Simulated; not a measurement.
# As7O: a trial structure relaxed

The task: take a trial cell of As7O to zero force and stress.

Computed with an electronic-structure code (DFT PBE, scalar-relativistic, plane waves, PAW, unless a step's input says otherwise).

### Step 1. The system as given

Symmetry: Fm-3m, No. 225, cubic system. Conventional cell: a = 8.770 Å, b = 8.770 Å, c = 8.770 Å, α = 90.00°, β = 90.00°, γ = 90.00°. As (site symmetry m-3m) has 12 As at 3.10 Å as nearest neighbours. As (site symmetry mmm) has 10 As at 3.10 Å and 2 O at 3.10 Å as nearest neighbours. O (site symmetry m-3m) is surrounded by 12 As at 3.10 Å.

As a file:

```
As O
1.0
     0.00000    4.38478    4.38478
     4.38478    0.00000    4.38478
     4.38478    4.38478    0.00000
As O
7 1
Direct
  0.00000 0.00000 0.00000
  0.00000 0.50000 0.00000
  0.50000 0.00000 0.00000
  0.00000 0.50000 0.50000
  0.50000 0.00000 0.50000
  0.00000 0.00000 0.50000
  0.50000 0.50000 0.00000
  0.50000 0.50000 0.50000
```

Recipe of the guess: species swapped into a database cell of LiPt7 (Fm-3m, No. 225), with O on the Li sites and As on the Pt sites. Lengths come from tabulated atomic sizes and are only a guess.

### Step 2. A first look at the guess

input.yaml

```yaml
crystal:
  lattice:
    - [0.0, 4.38477803, 4.38477803]
    - [4.38477803, 0.0, 4.38477803]
    - [4.38477803, 4.38477803, 0.0]
  atoms:
    - { symbol: As, position: [0.0, 0.0, 0.0] }
    - { symbol: As, position: [0.0, 0.5, 0.0] }
    - { symbol: As, position: [0.5, 0.0, 0.0] }
    - { symbol: As, position: [0.0, 0.5, 0.5] }
    - { symbol: As, position: [0.5, 0.0, 0.5] }
    - { symbol: As, position: [0.0, 0.0, 0.5] }
    - { symbol: As, position: [0.5, 0.5, 0.0] }
    - { symbol: O, position: [0.5, 0.5, 0.5] }
basis:
  ecutwfc: 420
kpoints:
  mp_grid: { grid: [4, 4, 4] }
hamiltonian:
  xc: pbe
scf:
  occupations: { method: gaussian, width: 0.1 }
  lower_state_search: "off"
output:
  forces: true
  stress: true
  eigenvalues: true
```

The run is started by

```
dft run input.yaml --threads 1 --pin off --max-ram 2048MiB --backend cpu --events-out ev --progress --plain --runs-dir out
```

The log of the run, cut to the lines that bear on the results:

```text
[...]
SCF converged after 9 iterations
Free energy (F): -34552.006729 eV
[...]
E sigma→0 (E₀):  -34551.982311 eV
Entropy (-TS):   -0.048835 eV (-6.104 meV/atom)
Fermi energy:    9.250971 eV
[...]
--- Forces (eV/Å), atoms counted from 1 ---
  atom   1  As    -0.00000000     0.00000000    -0.00000000
  atom   2  As     0.00000000     0.00000000    -0.00000000
  atom   3  As     0.00000000    -0.00000000     0.00000000
  atom   4  As     0.00000000    -0.00000000    -0.00000000
  atom   5  As     0.00000000    -0.00000000    -0.00000000
  atom   6  As     0.00000000     0.00000000     0.00000000
  atom   7  As     0.00000000    -0.00000000    -0.00000000
  atom   8  O      0.00000000    -0.00000000    -0.00000000
[...]
--- Stress (GPa, compression-positive) ---
      -10.316820       0.000000      -0.000000
        0.000000     -10.316820      -0.000000
       -0.000000      -0.000000     -10.316820
  P = ⅓ Tr σ = -10.3168 GPa (-103.168 kbar)
--- Band table (eV; the first three rows and the last of 8) ---
[...]
```

It took 5.2 s on 1 thread of Arm Neoverse V2, shared host; peak memory 0.43 GiB.

From the probe: pressure -10.3 GPa, largest force 0.00 eV/Å, gap on this mesh none (metal). A cheap, loose relaxation comes first.

[end of part 1 of 3]
